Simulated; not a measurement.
# ClGeH₆NSi: reading failed and doubtful runs

Aim: try 3 inputs for ClGeH₆NSi as typed, read how each ends, and find what has to change.

Program: an electronic-structure code, Gaussian basis. Level of theory: the settings change from run to run. These are calculated values, not measurements.

## (1) The molecule

The geometry comes from an earlier relaxation with PBE0-D4 in a triple-zeta def2 set; it is a stationary point, not always the lowest conformer.

SMILES `N[SiH2][GeH2][Cl]`, 10 atoms, charge 0, spin multiplicity 1.

Atoms are counted from 1 here; the program's logs count them from 0.

Bond lengths: N1–Si2 1.717 Å, N1–H5 1.008 Å, N1–H6 1.009 Å, Si2–Ge3 2.396 Å, Si2–H7 1.485 Å, Si2–H8 1.486 Å, Ge3–Cl4 2.184 Å, Ge3–H9 1.541 Å, Ge3–H10 1.540 Å. Angles: Si2–N1–H5 118.8°, Si2–N1–H6 118.5°, H5–N1–H6 110.4°, N1–Si2–Ge3 112.5°, N1–Si2–H7 109.8°, N1–Si2–H8 108.3°, Ge3–Si2–H7 106.2°, Ge3–Si2–H8 109.6°, H7–Si2–H8 110.5°, Si2–Ge3–Cl4 102.7°, Si2–Ge3–H9 115.8°, Si2–Ge3–H10 117.6°, Cl4–Ge3–H9 104.9°, Cl4–Ge3–H10 105.5°, H9–Ge3–H10 108.8°.

Geometry (Å):

```xyz
10

N    -1.7117    0.1238   -0.7217
Si   -0.3749   -0.8849   -0.3413
Ge    1.3714    0.2977    0.7950
Cl    1.5689    2.1200   -0.3917
H    -2.3995    0.3084   -0.0085
H    -1.5479    0.9513   -1.2755
H     0.2283   -1.4146   -1.5910
H    -0.8609   -1.9988    0.5143
H     1.0359    0.7851    2.2174
H     2.7735   -0.3390    0.8058
```

## (2) Attempt 1

Contents of in.yaml:

```yaml
crystal:
  periodic: [false, false, false]
  atoms:
    - {symbol: N, position_ang: [-1.788287, 0.082259, -0.552774]}
    - {symbol: Si, position_ang: [-0.329659, -0.804151, -0.470382]}
    - {symbol: Ge, position_ang: [1.330485, 0.232647, 0.903595]}
    - {symbol: Cl, position_ang: [1.333179, 1.784930, -0.307433]}
    - {symbol: H, position_ang: [-2.599570, 0.135319, -0.028064]}
    - {symbol: H, position_ang: [-1.581203, 0.947088, -1.362031]}
    - {symbol: H, position_ang: [0.042259, -1.297300, -1.808232]}
    - {symbol: H, position_ang: [-1.047486, -1.984511, 0.492534]}
    - {symbol: H, position_ang: [1.371591, 0.607774, 2.303817]}
    - {symbol: H, position_ang: [2.844743, -0.592216, 0.714424]}
basis:
  gaussian: {orbitals: cc-pVTZ, final_grid: {core_spheres: 20, valence_spheres: 16, degree: 47}}
hamiltonian: {xc: {name: M06-2X}}
output: {forces: true}
```

On the command line:

```
$ dft run in.yaml --threads 4 --pin off --events-out ev --progress --plain --max-ram 10444MiB
```

What it wrote:

```text
Error: YAML parse error: error: line 16 column 19: hamiltonian.xc: no functional is named "M06-2X"; the names, which are not case-sensitive, are SVWN5, SPW92, PBE, PBE0, PBEsol, revPBE, revPBE0, RPBE, rPW86-PBE, HSE06, wPBEh, LC-wPBE, HISS, HF, BLYP, B3LYP, B3LYP5, BHLYP, CAM-B3LYP, r2SCAN, r2SCANh, r2SCAN0, r2SCAN50, B97, wB97, wB97X, wB97X-V, B97M-V, wB97M-V, B2PLYP, B2GP-PLYP, PBE0-DH, PBE-QIDH
  --> <input>:16:19
   |
14 | basis:
15 |   gaussian: {orbitals: cc-pVTZ, final_grid: {core_spheres: 20, valence_spheres: 16,…
16 | hamiltonian: {xc: {name: M06-2X}}
   |                   ^ hamiltonian.xc: no functional is named "M06-2X"; the names, which are not case-sensitive, are SVWN5, SPW92, PBE, PBE0, PBEsol, revPBE, revPBE0, RPBE, rPW86-PBE, HSE06, wPBEh, LC-wPBE, HISS, HF, BLYP, B3LYP, B3LYP5, BHLYP, CAM-B3LYP, r2SCAN, r2SCANh, r2SCAN0, r2SCAN50, B97, wB97, wB97X, wB97X-V, B97M-V, wB97M-V, B2PLYP, B2GP-PLYP, PBE0-DH, PBE-QIDH
17 | output: {forces: true}
   |
```

It took 0.05 s on 4 threads of Arm Neoverse V2, shared host.

**Diagnosis.** Refused before any calculation. The method's name isn't one that the program takes here. Its coordinates are also moved off the relaxed structure (shortest distance 0.97 Å, against 1.01 Å), and have to be restored too. Fix: name a functional that the program knows.

## (3) Attempt 2

Contents of in.yaml:

```yaml
crystal:
  periodic: [false, false, false]
  atoms:
    - {symbol: N, position_ang: [-3.234638, 0.234015, -1.363739]}
    - {symbol: Si, position_ang: [-0.708426, -1.672182, -0.645050]}
    - {symbol: Ge, position_ang: [2.591547, 0.562628, 1.502377]}
    - {symbol: Cl, position_ang: [2.964796, 4.006206, -0.740233]}
    - {symbol: H, position_ang: [-4.534434, 0.582759, -0.015971]}
    - {symbol: H, position_ang: [-2.925167, 1.797615, -2.410326]}
    - {symbol: H, position_ang: [0.431364, -2.673261, -3.006488]}
    - {symbol: H, position_ang: [-1.626798, -3.777262, 0.971931]}
    - {symbol: H, position_ang: [1.957644, 1.483558, 4.190345]}
    - {symbol: H, position_ang: [5.241150, -0.640644, 1.522823]}
basis:
  gaussian: {orbitals: def2-TZVPD, fitting: {mean_field: def2-universal-jkfit}}
hamiltonian: {xc: {name: B97M-V}, pseudopotentials: {relativity: none}}
scf: {lower_state_search: off}
output: {forces: true}
```

The command is unchanged.

What it wrote:

```text
Functional definition: B97M-V
  name "B97M-V"
  cite "Mardirossian & Head-Gordon, J. Chem. Phys. 142, 074111 (2015) doi:10.1063/1.4907719"
  cite "Becke, J. Chem. Phys. 107, 8554 (1997) doi:10.1063/1.475007"
  cite "Vydrov & Van Voorhis, J. Chem. Phys. 133, 244103 (2010) doi:10.1063/1.3521275"
  # Of w^i u^j: cxij and so on, Table III.
  parameter cx00 = 1.000
  parameter cx01 = 1.308
  parameter cx02 = 1.901
  parameter cx10 = 0.416
  parameter cx11 = 3.070
  parameter css00 = 1.000
  parameter css02 = -1.855
  parameter css10 = -5.668
  parameter css32 = -20.497
  parameter css42 = -20.364
  parameter cos00 = 1.000
  parameter cos01 = 1.573
  parameter cos03 = -6.298
  parameter cos10 = 2.535
  parameter cos32 = -6.427
  parameter b = 6.0
  parameter c = 0.01
  gx(w, u) = cx00 + cx01*u + cx02*u^2 + (cx10 + cx11*u)*w
  gss(w, u) = css00 + css02*u^2 + css10*w + (css32*w^3 + css42*w^4)*u^2
  gos(w, u) = cos00 + cos01*u + cos03*u^3 + cos10*w + cos32*w^3*u^2
  exchange = spin_sum(e_x_unif_s*gx(b97_w, b97_u_x))
  correlation = spin_sum(e_c_pw_mod_same_spin*gss(b97_w, b97_u_same))
      + integral(e_c_pw_mod_opposite_spin*gos(b97_w_opposite, b97_u_opposite)) + vv10(b, c)
these checks for a lower state are left out or cut short: stability, starts, cluster_reference, orbital_swaps, neighbouring_geometries, increment
707 factors; integrals over basis functions are off by at most 1.3e0 eV
mean field evaluation 1: about -78434.4298 eV, gradient 8.5e1 eV
mean field evaluation 2: about -77892.0660 eV, gradient 2.2e2 eV
mean field evaluation 4: about -78044.3621 eV, gradient 1.7e2 eV
mean field evaluation 8: about -78464.7634 eV, gradient 5.8e0 eV
mean field evaluation 16: about -78464.9792 eV, gradient 3.4e-4 eV
mean field -78464.97923561 eV, -2883.5348014354 hartree, gradient 3.9e-6 eV, S^2 0.000000; 0 other end points of the search recorded, 0 dependent functions left out
the calculation of the forces begins
reference -78464.97936710 eV, -2883.5348062678 hartree; 38, 38 occupied and 196, 196 virtual orbitals, 707 factors
Total energy: -78464.97936710 eV, -2883.5348062678 hartree
Atom 0 at    -3.234638     0.234015    -1.363739 Å, force    -1.219376     2.427265     0.405092 eV/Å
Atom 1 at    -0.708426    -1.672182    -0.645050 Å, force    -0.368652    -1.170625    -0.492056 eV/Å
Atom 2 at     2.591547     0.562628     1.502377 Å, force     1.035687     0.304835     1.068458 eV/Å
Atom 3 at     2.964796     4.006206    -0.740233 Å, force    -0.074303    -0.565219     0.355486 eV/Å
Atom 4 at    -4.534434     0.582759    -0.015971 Å, force     2.559628    -0.316152    -2.540855 eV/Å
Atom 5 at    -2.925167     1.797615    -2.410326 Å, force    -0.665956    -2.751464     2.255498 eV/Å
Atom 6 at     0.431364    -2.673261    -3.006488 Å, force    -0.765084     0.593111     1.485099 eV/Å
Atom 7 at    -1.626798    -3.777262     0.971931 Å, force     0.572786     1.302911    -1.064531 eV/Å
Atom 8 at     1.957644     1.483558     4.190345 Å, force     0.370984    -0.499280    -1.475465 eV/Å
Atom 9 at     5.241150    -0.640644     1.522823 Å, force    -1.445713     0.674619     0.003273 eV/Å
Dipole moment:    -0.807468    -1.108036     0.281164 e Å
Checks for a lower state left out: stability, starts, cluster_reference, orbital_swaps, neighbouring_geometries, increment
```

Wall time 7 s (4 threads of Arm Neoverse V2, shared host); peak memory 0.31 GiB.

Diagnosis: It ended without an error, which proves nothing about the input. The coordinates are in bohr but typed as ångström. The shortest distance is 1.90 Å (N1–H5), against 1.01 Å in the relaxed molecule. Its energy is no property of the relaxed molecule. Cure: take the coordinates from the file in ångström.

## (4) Attempt 3

Contents of in.yaml:

```yaml
crystal:
  periodic: [false, false, false]
  atoms:
    - {symbol: N, position_ang: [-1.537872, 0.129140, -0.633301]}
    - {symbol: Si, position_ang: [-0.503053, -0.566745, -0.574046]}
    - {symbol: Ge, position_ang: [1.614961, 0.290849, 0.729656]}
    - {symbol: Cl, position_ang: [1.484514, 2.145349, -0.545399]}
    - {symbol: H, position_ang: [-2.237312, 0.271256, -0.060535]}
    - {symbol: H, position_ang: [-1.167743, 1.001091, -1.421929]}
    - {symbol: H, position_ang: [0.196128, -1.494656, -1.466604]}
    - {symbol: H, position_ang: [-0.950370, -2.200748, 0.287265]}
    - {symbol: H, position_ang: [1.095240, 0.695422, 2.335371]}
    - {symbol: H, position_ang: [2.787002, -0.370716, 1.014684]}
basis:
  gaussian: {orbitals: "6-31G*"}
hamiltonian: {xc: {name: rPW86-PBE}, dispersion: d3bj}
relax: {f_tol: 0.001, max_steps: 1}
```

The command is unchanged.

What it wrote:

```text
Functional definition: rPW86-PBE
  name "rPW86-PBE"
  cite "Murray, Lee & Langreth, J. Chem. Theory Comput. 5, 2754 (2009) doi:10.1021/ct900365q"
  cite "Perdew, Burke & Ernzerhof, Phys. Rev. Lett. 77, 3865 (1996) doi:10.1103/PhysRevLett.77.3865"
  parent pbe
  exchange = rpw86_x
  correlation = pbe_c
1244 factors; their error is unknown
mean field evaluation 1: about -78518.7911 eV, gradient 8.3e1 eV
mean field evaluation 2: about -78479.1983 eV, gradient 1.4e2 eV
mean field evaluation 4: about -78531.3907 eV, gradient 1.2e1 eV
mean field evaluation 8: about -78532.0047 eV, gradient 3.2e-1 eV
mean field evaluation 16: about -78531.9444 eV, gradient 6.8e-4 eV
mean field -78531.94444564 eV, -2885.9957275135 hartree, gradient 1.8e-5 eV, S^2 0.000000; 0 other end points of the search recorded, 0 dependent functions left out
the calculation of the forces begins
reference -78531.94456027 eV, -2885.9957317262 hartree; 38, 38 occupied and 62, 62 virtual orbitals, 1244 factors
relax step   1: F+E_penalty+E_count = -78532.21063624 eV  Δ(F+E_penalty+E_count) = +0.000e0 eV  max|allowed force component| = 3.999e1 eV/Å  Δτ_max = 0.0000 Å  (29 SCF iters, accepted)
Error: geometry relaxation did not converge after 1 steps: max|allowed force component| = 4.00e1 eV/Å (threshold 1.0e-3). Raise `relax.max_steps` over both its present limit and 1, loosen `relax.f_tol`, or start from a geometry closer to equilibrium. Where this run's directory can be resumed (`checkpoint.write`), a resume goes on for up to `relax.max_steps` more
```

Wall time 2.3 s (4 threads of Arm Neoverse V2, shared host).

What is wrong: The run did not converge. The relaxation is allowed too few steps for its threshold. The start was also shaken off the relaxed geometry, so there is far to go. Its coordinates are also moved off the relaxed structure (shortest distance 0.92 Å, against 1.01 Å), and have to be restored too. To mend it, raise relax.max_steps.

## (5) How the tries ended

```csv
attempt,level,ended,cause,time
1,M06-2X/cc-pVTZ,refused,the method's name isn't one that the program takes here,0.05 s
2,B97M-V/def2-TZVPD,converged,the coordinates are in bohr but typed as ångström,7 s
3,rPW86-PBE/6-31G*,not converged,the relaxation is allowed too few steps for its threshold,2.3 s
```

In words: 1 refused, 1 converged, 1 not converged. A refusal costs next to no computing time. The dangerous case is the input that converges on a wrong geometry, charge, spin, basis or grid: often only a look at the input shows it.
